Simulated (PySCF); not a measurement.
**O3Si3: levels of theory**

The task, for O3Si3: compare levels of theory; the runs are relaxation and vibrations and intensities.

Program: PySCF 2.14.0. Level of theory: relaxation, pbe, def2-tzvp, and further levels as typed in the inputs. These are calculated values, not measurements.

## (1) The starting structure

Bond lengths: Si1–O2 1.718 Å, O2–Si3 1.718 Å, Si1–O4 1.718 Å, Si3–O4 1.718 Å, Si3–O5 1.680 Å, O5–Si6 1.680 Å. Angles: Si1–O2–Si3 90.0°, O2–Si1–O4 90.0°, O2–Si3–O4 90.0°, O2–Si3–O5 122.3°, O4–Si3–O5 124.1°, Si1–O4–Si3 90.0°, Si3–O5–Si6 130.5°.

Coordinates:

```xyz
6

Si    0.5801   -1.9372   -0.0295
O    -0.1212   -0.8516   -1.1617
Si    0.4081    0.4796   -0.2131
O     1.1095   -0.6059    0.9190
O     1.2130    1.7945   -0.8807
Si    2.6787    2.5027   -0.4652
```

## (2) Relaxation: O3Si3, charge +1

The input, run.py:

```python
from pyscf import gto, dft
from pyscf.geomopt.geometric_solver import optimize
mol = gto.M(atom="mol.xyz", basis="def2-tzvp", charge=1, spin=1, verbose=4)
mf = dft.UKS(mol, xc="pbe").density_fit().run(conv_tol=1e-9)
for i in range(6):  # look for a lower solution of the same spin
    mo, _, ok, _ = mf.stability(return_status=True)
    if ok: break
    mf.kernel(mf.make_rdm1(mo, mf.mo_occ))
print(f"converged SCF energy = {mf.e_tot:.10f}, stable: {ok}")
m = optimize(mf, maxsteps=60)
print("optimised structure (A):")
for k in range(m.natm): print(m.atom_symbol(k), *(f"{x:.8f}" for x in m.atom_coords(unit="A")[k]))
```

Launch:

```sh
> python run.py
```

The log of the run:

```text
UMO = -0.327523385994362
[... the frontier-level lines of each cycle are left out ...]
cycle= 1 E= -1093.48021550467  delta_E= -0.000348  |g|= 0.00225  |ddm|= 0.0189
cycle= 2 E= -1093.48020216521  delta_E= 1.33e-05  |g|= 0.00599  |ddm|= 0.00646
cycle= 3 E= -1093.48021809479  delta_E= -1.59e-05  |g|= 0.000904  |ddm|= 0.00426
cycle= 4 E= -1093.48021843177  delta_E= -3.37e-07  |g|= 0.000303  |ddm|= 0.00109
cycle= 5 E= -1093.48021847752  delta_E= -4.58e-08  |g|= 0.000149  |ddm|= 0.000518
cycle= 6 E= -1093.48021848674  delta_E= -9.22e-09  |g|= 0.000101  |ddm|= 0.000204
cycle= 7 E= -1093.48021849064  delta_E= -3.9e-09  |g|= 2.42e-05  |ddm|= 6.32e-05
cycle= 8 E= -1093.48021849103  delta_E= -3.9e-10  |g|= 9.14e-06  |ddm|= 4.22e-05
Extra cycle  E= -1093.48021849096  delta_E= 6.87e-11  |g|= 1.76e-05  |ddm|= 2.89e-05
converged SCF energy = -1093.48021849096  <S^2> = 0.75510494  2S+1 = 2.0050984

******** <class 'pyscf.grad.rhf.Gradients_Scanner'> for <class 'pyscf.scf.hf.DFUKS_Scanner'> ********
unit = Eh/Bohr
grid_response = False
--------------- DFUKS_Scanner gradients ---------------
         x                y                z
0 Si    -0.0002965494     0.0003308791    -0.0002220362
1 O     0.0001900990    -0.0004235265     0.0007074712
2 Si     0.0000796741    -0.0019564185    -0.0000933970
3 O    -0.0000045422    -0.0000658822    -0.0002841412
4 O    -0.0009658130     0.0033399262     0.0000639203
5 Si     0.0009554131    -0.0012250386    -0.0000641175
----------------------------------------------
cycle 16: E = -1093.48021849  dE = -3.24356e-06  norm(grad) = 0.00440456

Geometry optimization cycle 17
Cartesian coordinates (Angstrom)
 Atom        New coordinates             dX        dY        dZ
  Si   0.678997  -1.891416  -0.145586   -0.000668  0.024089  0.007954
   O   0.072142  -0.741283  -1.287688    0.012379 -0.010251 -0.029807
  Si   0.251506   0.488208  -0.171792    0.034595  0.029868 -0.077624
   O   0.892419  -0.567612   0.953610    0.028732  0.062086 -0.044197
   O   1.541826   1.590869  -0.698244    0.049013  0.008254 -0.116447
  Si   2.684832   2.609211  -1.043128    0.047228  0.014748 -0.099880
New geometry
   1 Si     0.678996628029  -1.891415582214  -0.145586471391 AA    1.283117666478  -3.574257438119  -0.275118558370 Bohr
   2 O      0.072141682265  -0.741282837116  -1.287688345392 AA    0.136328021646  -1.400821542989  -2.433378306586 Bohr
   3 Si     0.251505920068   0.488207591127  -0.171791685684 AA    0.475277307635   0.922578639163  -0.324639236420 Bohr
   4 O      0.892419273930  -0.567612336298   0.953610037308 AA    1.686428016011  -1.072631860527   1.802061800149 Bohr
   5 O      1.541825921978   1.590869295024  -0.698243806935 AA    2.913628724293   3.006307267575  -1.319489563281 Bohr
   6 Si     2.684832155738   2.609210793934  -1.043127913012 AA    5.073597464771   4.930693801794  -1.971226068482 Bohr

******** <class 'pyscf.scf.hf.DFUKS_Scanner'> ********
method = DFUKS_Scanner
initial guess = minao
damping factor = 0
level_shift factor = 0
DIIS = <class 'pyscf.scf.diis.CDIIS'>
diis_start_cycle = 1
diis_space = 8
diis_damp = 0
SCF conv_tol = 1e-09
SCF conv_tol_grad = None
SCF max_cycles = 50
direct_scf = False
number electrons alpha = 33  beta = 32
XC library pyscf.dft.libxc version 7.0.0
    S. Lehtola, C. Steigemann, M. J.T. Oliveira, and M. A.L. Marques.,  SoftwareX 7, 1–5 (2018)
XC functionals = pbe
    J. P. Perdew, K. Burke, and M. Ernzerhof.,  Phys. Rev. Lett. 77, 3865 (1996)
    J. P. Perdew, K. Burke, and M. Ernzerhof.,  Phys. Rev. Lett. 78, 1396 (1997)
    J. P. Perdew, K. Burke, and M. Ernzerhof.,  Phys. Rev. Lett. 77, 3865 (1996)
    J. P. Perdew, K. Burke, and M. Ernzerhof.,  Phys. Rev. Lett. 78, 1396 (1997)
radial grids:
    Treutler-Ahlrichs [JCP 102, 346 (1995); DOI:10.1063/1.469408] (M4) radial grids

becke partition: Becke, JCP 88, 2547 (1988); DOI:10.1063/1.454033
pruning grids: <function nwchem_prune at 0x73917377dbc0>
grids dens level: 3
symmetrized grids: False
atomic radii adjust function: <function treutler_atomic_radii_adjust at 0x73917377e8e0>
small_rho_cutoff = 0
Set gradient conv threshold to 3.16228e-05
tot grids = 99792
init E= -1093.47387220097
cycle= 1 E= -1093.48016623381  delta_E= -0.00629  |g|= 0.0103  |ddm|= 0.0698
cycle= 2 E= -1093.47987918554  delta_E= 0.000287  |g|= 0.0272  |ddm|= 0.0317
cycle= 3 E= -1093.48021831505  delta_E= -0.000339  |g|= 0.00433  |ddm|= 0.0215
cycle= 4 E= -1093.48022456769  delta_E= -6.25e-06  |g|= 0.00203  |ddm|= 0.00388
cycle= 5 E= -1093.48022611685  delta_E= -1.55e-06  |g|= 0.000609  |ddm|= 0.00161
cycle= 6 E= -1093.48022626108  delta_E= -1.44e-07  |g|= 0.000262  |ddm|= 0.000679
cycle= 7 E= -1093.48022629298  delta_E= -3.19e-08  |g|= 0.00013  |ddm|= 0.000321
cycle= 8 E= -1093.48022629731  delta_E= -4.33e-09  |g|= 8.63e-05  |ddm|= 0.000132
cycle= 9 E= -1093.48022630098  delta_E= -3.67e-09  |g|= 2.24e-05  |ddm|= 0.0001
cycle= 10 E= -1093.4802263014  delta_E= -4.23e-10  |g|= 1.05e-05  |ddm|= 4.86e-05
Extra cycle  E= -1093.48022630137  delta_E= 2.89e-11  |g|= 1.58e-05  |ddm|= 4.28e-05
converged SCF energy = -1093.48022630137  <S^2> = 0.75506641  2S+1 = 2.00506

******** <class 'pyscf.grad.rhf.Gradients_Scanner'> for <class 'pyscf.scf.hf.DFUKS_Scanner'> ********
unit = Eh/Bohr
grid_response = False
--------------- DFUKS_Scanner gradients ---------------
         x                y                z
0 Si    -0.0008132962     0.0015162834    -0.0004579097
1 O     0.0007334897    -0.0008777324     0.0022153819
2 Si    -0.0010282881    -0.0036287882     0.0001841808
3 O    -0.0002302789    -0.0003208947    -0.0013001770
4 O     0.0007491094     0.0047065002    -0.0007398241
5 Si     0.0005641614    -0.0013001173     0.0002219768
----------------------------------------------
cycle 17: E = -1093.4802263  dE = -7.81041e-06  norm(grad) = 0.00712811

Geometry optimization cycle 18
Cartesian coordinates (Angstrom)
 Atom        New coordinates             dX        dY        dZ
  Si   0.672784  -1.852730  -0.137069   -0.006213  0.038686  0.008518
   O   0.092485  -0.748440  -1.331910    0.020343 -0.007157 -0.044221
  Si   0.308067   0.531201  -0.283162    0.056562  0.042993 -0.111370
   O   0.929418  -0.482342   0.889949    0.036999  0.085270 -0.063661
   O   1.624537   1.588814  -0.861315    0.082711 -0.002055 -0.163071
  Si   2.744762   2.632842  -1.201140    0.059929  0.023631 -0.158012
New geometry
   1 Si     0.672784073214  -1.852729755574  -0.137068924322 AA    1.271377639343  -3.501151820868  -0.259022727157 Bohr
   2 O      0.092485016061  -0.748439688591  -1.331909627017 AA    0.174771350982  -1.414346032192  -2.516944417735 Bohr
   3 Si     0.308067488436   0.531201070589  -0.283162078160 AA    0.582163181027   1.003824540489  -0.535098776585 Bohr
   4 O      0.929417809307  -0.482342433491   0.889949395729 AA    1.756345114884  -0.911495097554   1.681760622650 Bohr
   5 O      1.624537143561   1.588814372166  -0.861314911788 AA    3.069930280514   3.002424026167  -1.627649290284 Bohr
   6 Si     2.744761640629   2.632842089352  -1.201140133640 AA    5.186847778001   4.975350478103  -2.269825889803 Bohr

******** <class 'pyscf.scf.hf.DFUKS_Scanner'> ********
method = DFUKS_Scanner
initial guess = minao
damping factor = 0
level_shift factor = 0
DIIS = <class 'pyscf.scf.diis.CDIIS'>
diis_start_cycle = 1
diis_space = 8
diis_damp = 0
SCF conv_tol = 1e-09
SCF conv_tol_grad = None
SCF max_cycles = 50
direct_scf = False
number electrons alpha = 33  beta = 32
XC library pyscf.dft.libxc version 7.0.0
    S. Lehtola, C. Steigemann, M. J.T. Oliveira, and M. A.L. Marques.,  SoftwareX 7, 1–5 (2018)
XC functionals = pbe
    J. P. Perdew, K. Burke, and M. Ernzerhof.,  Phys. Rev. Lett. 77, 3865 (1996)
    J. P. Perdew, K. Burke, and M. Ernzerhof.,  Phys. Rev. Lett. 78, 1396 (1997)
    J. P. Perdew, K. Burke, and M. Ernzerhof.,  Phys. Rev. Lett. 77, 3865 (1996)
    J. P. Perdew, K. Burke, and M. Ernzerhof.,  Phys. Rev. Lett. 78, 1396 (1997)
radial grids:
    Treutler-Ahlrichs [JCP 102, 346 (1995); DOI:10.1063/1.469408] (M4) radial grids

[... 386 lines left out ...]

becke partition: Becke, JCP 88, 2547 (1988); DOI:10.1063/1.454033
pruning grids: <function nwchem_prune at 0x73917377dbc0>
grids dens level: 3
symmetrized grids: False
atomic radii adjust function: <function treutler_atomic_radii_adjust at 0x73917377e8e0>
small_rho_cutoff = 0
Set gradient conv threshold to 3.16228e-05
tot grids = 99792
init E= -1093.48058039028
cycle= 1 E= -1093.48061566058  delta_E= -3.53e-05  |g|= 0.000678  |ddm|= 0.00642
cycle= 2 E= -1093.4806149986  delta_E= 6.62e-07  |g|= 0.00143  |ddm|= 0.00169
cycle= 3 E= -1093.48061583759  delta_E= -8.39e-07  |g|= 0.000465  |ddm|= 0.00109
cycle= 4 E= -1093.48061592527  delta_E= -8.77e-08  |g|= 7.58e-05  |ddm|= 0.000383
cycle= 5 E= -1093.48061592889  delta_E= -3.63e-09  |g|= 3.29e-05  |ddm|= 0.000149
cycle= 6 E= -1093.48061592941  delta_E= -5.22e-10  |g|= 2.31e-05  |ddm|= 6.29e-05
Extra cycle  E= -1093.48061592758  delta_E= 1.83e-09  |g|= 6.98e-05  |ddm|= 6.49e-05
converged SCF energy = -1093.48061592758  <S^2> = 0.75535836  2S+1 = 2.0053512

******** <class 'pyscf.grad.rhf.Gradients_Scanner'> for <class 'pyscf.scf.hf.DFUKS_Scanner'> ********
unit = Eh/Bohr
grid_response = False
--------------- DFUKS_Scanner gradients ---------------
         x                y                z
0 Si    -0.0000089970     0.0000050905     0.0001089610
1 O     0.0000259379     0.0000176915    -0.0000860895
2 Si    -0.0000598793    -0.0000795225     0.0002043328
3 O     0.0000231500    -0.0000802602    -0.0000528102
4 O    -0.0000002309     0.0001170292    -0.0003323425
5 Si     0.0000696055    -0.0000328896     0.0000782919
----------------------------------------------
cycle 23: E = -1093.48061593  dE = -9.25906e-07  norm(grad) = 0.000466913

Geometry optimization cycle 24
Cartesian coordinates (Angstrom)
 Atom        New coordinates             dX        dY        dZ
  Si   0.698397  -1.732897  -0.148187   -0.001296 -0.004116 -0.000165
   O   0.204900  -0.711525  -1.461875   -0.007318  0.001291  0.006557
  Si   0.419768   0.642527  -0.506430   -0.005979 -0.002712  0.011948
   O   0.930318  -0.287441   0.784820   -0.002620 -0.008048  0.006866
   O   1.792009   1.562529  -1.121660   -0.007584 -0.000020  0.015070
  Si   2.874249   2.584020  -1.628493   -0.007852  0.006205  0.026326
New geometry
   1 Si     0.698396727209  -1.732897304573  -0.148187099109 AA    1.319778540717  -3.274701307639  -0.280033032509 Bohr
   2 O      0.204899942001  -0.711524978701  -1.461875433278 AA    0.387204773321  -1.344587340531  -2.762544197125 Bohr
   3 Si     0.419768095936   0.642526813867  -0.506429781320 AA    0.793246737148   1.214199705898  -0.957013588018 Bohr
   4 O      0.930318311367  -0.287440959225   0.784820270778 AA    1.758046817151  -0.543184689918   1.483095368777 Bohr
   5 O      1.792009210983   1.562529418361  -1.121659791729 AA    3.386406621456   2.952752662278  -2.119629811304 Bohr
   6 Si     2.874248836512   2.584020016588  -1.628493397697 AA    5.431543114858   4.883090131746  -3.077406517309 Bohr

******** <class 'pyscf.scf.hf.DFUKS_Scanner'> ********
method = DFUKS_Scanner
initial guess = minao
damping factor = 0
level_shift factor = 0
DIIS = <class 'pyscf.scf.diis.CDIIS'>
diis_start_cycle = 1
diis_space = 8
diis_damp = 0
SCF conv_tol = 1e-09
SCF conv_tol_grad = None
SCF max_cycles = 50
direct_scf = False
number electrons alpha = 33  beta = 32
XC library pyscf.dft.libxc version 7.0.0
    S. Lehtola, C. Steigemann, M. J.T. Oliveira, and M. A.L. Marques.,  SoftwareX 7, 1–5 (2018)
XC functionals = pbe
    J. P. Perdew, K. Burke, and M. Ernzerhof.,  Phys. Rev. Lett. 77, 3865 (1996)
    J. P. Perdew, K. Burke, and M. Ernzerhof.,  Phys. Rev. Lett. 78, 1396 (1997)
    J. P. Perdew, K. Burke, and M. Ernzerhof.,  Phys. Rev. Lett. 77, 3865 (1996)
    J. P. Perdew, K. Burke, and M. Ernzerhof.,  Phys. Rev. Lett. 78, 1396 (1997)
radial grids:
    Treutler-Ahlrichs [JCP 102, 346 (1995); DOI:10.1063/1.469408] (M4) radial grids

becke partition: Becke, JCP 88, 2547 (1988); DOI:10.1063/1.454033
pruning grids: <function nwchem_prune at 0x73917377dbc0>
grids dens level: 3
symmetrized grids: False
atomic radii adjust function: <function treutler_atomic_radii_adjust at 0x73917377e8e0>
small_rho_cutoff = 0
Set gradient conv threshold to 3.16228e-05
tot grids = 99792
init E= -1093.48056631622
cycle= 1 E= -1093.48061416259  delta_E= -4.78e-05  |g|= 0.00141  |ddm|= 0.0136
cycle= 2 E= -1093.48061119822  delta_E= 2.96e-06  |g|= 0.00305  |ddm|= 0.00317
cycle= 3 E= -1093.48061491346  delta_E= -3.72e-06  |g|= 0.000907  |ddm|= 0.00213
cycle= 4 E= -1093.48061524537  delta_E= -3.32e-07  |g|= 0.000164  |ddm|= 0.000739
cycle= 5 E= -1093.48061526141  delta_E= -1.6e-08  |g|= 7.14e-05  |ddm|= 0.000256
cycle= 6 E= -1093.4806152633  delta_E= -1.89e-09  |g|= 4.87e-05  |ddm|= 0.000104
cycle= 7 E= -1093.48061526428  delta_E= -9.83e-10  |g|= 1.75e-05  |ddm|= 4.12e-05
Extra cycle  E= -1093.48061526374  delta_E= 5.43e-10  |g|= 4.2e-05  |ddm|= 4.56e-05
converged SCF energy = -1093.48061526374  <S^2> = 0.75537031  2S+1 = 2.0053631

******** <class 'pyscf.grad.rhf.Gradients_Scanner'> for <class 'pyscf.scf.hf.DFUKS_Scanner'> ********
unit = Eh/Bohr
grid_response = False
--------------- DFUKS_Scanner gradients ---------------
         x                y                z
0 Si     0.0000397971    -0.0000728530    -0.0000030380
1 O    -0.0000319964     0.0000050555    -0.0000082097
2 Si     0.0000994345     0.0000909265     0.0000708583
3 O     0.0000218586     0.0000107907     0.0000199808
4 O    -0.0001784442    -0.0001052727    -0.0002413608
5 Si     0.0001114871     0.0000302031     0.0000839318
----------------------------------------------
cycle 24: E = -1093.48061526  dE = 6.6384e-07  norm(grad) = 0.000392113

Geometry optimization cycle 25
Cartesian coordinates (Angstrom)
 Atom        New coordinates             dX        dY        dZ
  Si   0.697156  -1.732393  -0.148208   -0.001241  0.000504 -0.000021
   O   0.203393  -0.709876  -1.460708   -0.001507  0.001649  0.001167
  Si   0.417800   0.643240  -0.503936   -0.001968  0.000713  0.002493
   O   0.927663  -0.287843   0.786741   -0.002655 -0.000402  0.001921
   O   1.790231   1.563668  -1.116652   -0.001778  0.001138  0.005008
  Si   2.871877   2.587161  -1.620854   -0.002372  0.003141  0.007639
New geometry
   1 Si     0.697155823277  -1.732393357406  -0.148207848021 AA    1.317433572139  -3.273748985512  -0.280072242271 Bohr
   2 O      0.203392570883  -0.709875950925  -1.460708143436 AA    0.384356254740  -1.341471129663  -2.760338339015 Bohr
   3 Si     0.417800146565   0.643239583165  -0.503936422172 AA    0.789527851812   1.215546644662  -0.952301822099 Bohr
   4 O      0.927662846610  -0.287843207079   0.786741020019 AA    1.753028716026  -0.543944828195   1.486725058796 Bohr
   5 O      1.790231405858   1.563667807260  -1.116651722258 AA    3.383047056666   2.954903905521  -2.110165931592 Bohr
   6 Si     2.871877283481   2.587161133893  -1.620854119930 AA    5.427061529139   4.889025983177  -3.062970374540 Bohr

******** <class 'pyscf.scf.hf.DFUKS_Scanner'> ********
method = DFUKS_Scanner
initial guess = minao
damping factor = 0
level_shift factor = 0
DIIS = <class 'pyscf.scf.diis.CDIIS'>
diis_start_cycle = 1
diis_space = 8
diis_damp = 0
SCF conv_tol = 1e-09
SCF conv_tol_grad = None
SCF max_cycles = 50
direct_scf = False
number electrons alpha = 33  beta = 32
XC library pyscf.dft.libxc version 7.0.0
    S. Lehtola, C. Steigemann, M. J.T. Oliveira, and M. A.L. Marques.,  SoftwareX 7, 1–5 (2018)
XC functionals = pbe
    J. P. Perdew, K. Burke, and M. Ernzerhof.,  Phys. Rev. Lett. 77, 3865 (1996)
    J. P. Perdew, K. Burke, and M. Ernzerhof.,  Phys. Rev. Lett. 78, 1396 (1997)
    J. P. Perdew, K. Burke, and M. Ernzerhof.,  Phys. Rev. Lett. 77, 3865 (1996)
    J. P. Perdew, K. Burke, and M. Ernzerhof.,  Phys. Rev. Lett. 78, 1396 (1997)
radial grids:
    Treutler-Ahlrichs [JCP 102, 346 (1995); DOI:10.1063/1.469408] (M4) radial grids

becke partition: Becke, JCP 88, 2547 (1988); DOI:10.1063/1.454033
pruning grids: <function nwchem_prune at 0x73917377dbc0>
grids dens level: 3
symmetrized grids: False
atomic radii adjust function: <function treutler_atomic_radii_adjust at 0x73917377e8e0>
small_rho_cutoff = 0
Set gradient conv threshold to 3.16228e-05
tot grids = 99792
init E= -1093.48073427672
cycle= 1 E= -1093.48061512456  delta_E= 0.000119  |g|= 0.000483  |ddm|= 0.00345
cycle= 2 E= -1093.48061448998  delta_E= 6.35e-07  |g|= 0.00134  |ddm|= 0.0012
cycle= 3 E= -1093.48061522525  delta_E= -7.35e-07  |g|= 0.000172  |ddm|= 0.000826
cycle= 4 E= -1093.48061523787  delta_E= -1.26e-08  |g|= 5.52e-05  |ddm|= 0.000222
cycle= 5 E= -1093.4806152396  delta_E= -1.73e-09  |g|= 2.89e-05  |ddm|= 0.000107
cycle= 6 E= -1093.48061524002  delta_E= -4.2e-10  |g|= 1.32e-05  |ddm|= 3.86e-05
Extra cycle  E= -1093.48061523947  delta_E= 5.56e-10  |g|= 3.97e-05  |ddm|= 2.87e-05
converged SCF energy = -1093.48061523947  <S^2> = 0.75537745  2S+1 = 2.0053702

******** <class 'pyscf.grad.rhf.Gradients_Scanner'> for <class 'pyscf.scf.hf.DFUKS_Scanner'> ********
unit = Eh/Bohr
grid_response = False
--------------- DFUKS_Scanner gradients ---------------
         x                y                z
0 Si     0.0000469081    -0.0000594232    -0.0000632931
1 O    -0.0000448968     0.0000034007     0.0000510387
2 Si     0.0001963665     0.0001247054    -0.0000071334
3 O     0.0000164580     0.0000518573     0.0000359290
4 O    -0.0002364471    -0.0001843952    -0.0001859393
5 Si     0.0000871894     0.0000254535     0.0000923884
----------------------------------------------
cycle 25: E = -1093.48061524  dE = 2.42712e-08  norm(grad) = 0.000462656
optimised structure (A):
Si 0.69715582 -1.73239336 -0.14820785
O 0.20339257 -0.70987595 -1.46070814
Si 0.41780015 0.64323958 -0.50393642
O 0.92766285 -0.28784321 0.78674102
O 1.79023141 1.56366781 -1.11665172
Si 2.87187728 2.58716113 -1.62085412
```

Run time: 10 min. Hardware: 2 threads of Intel Xeon Platinum 8488C (Sapphire Rapids), shared host.

(Continued in part 2 of 4.)
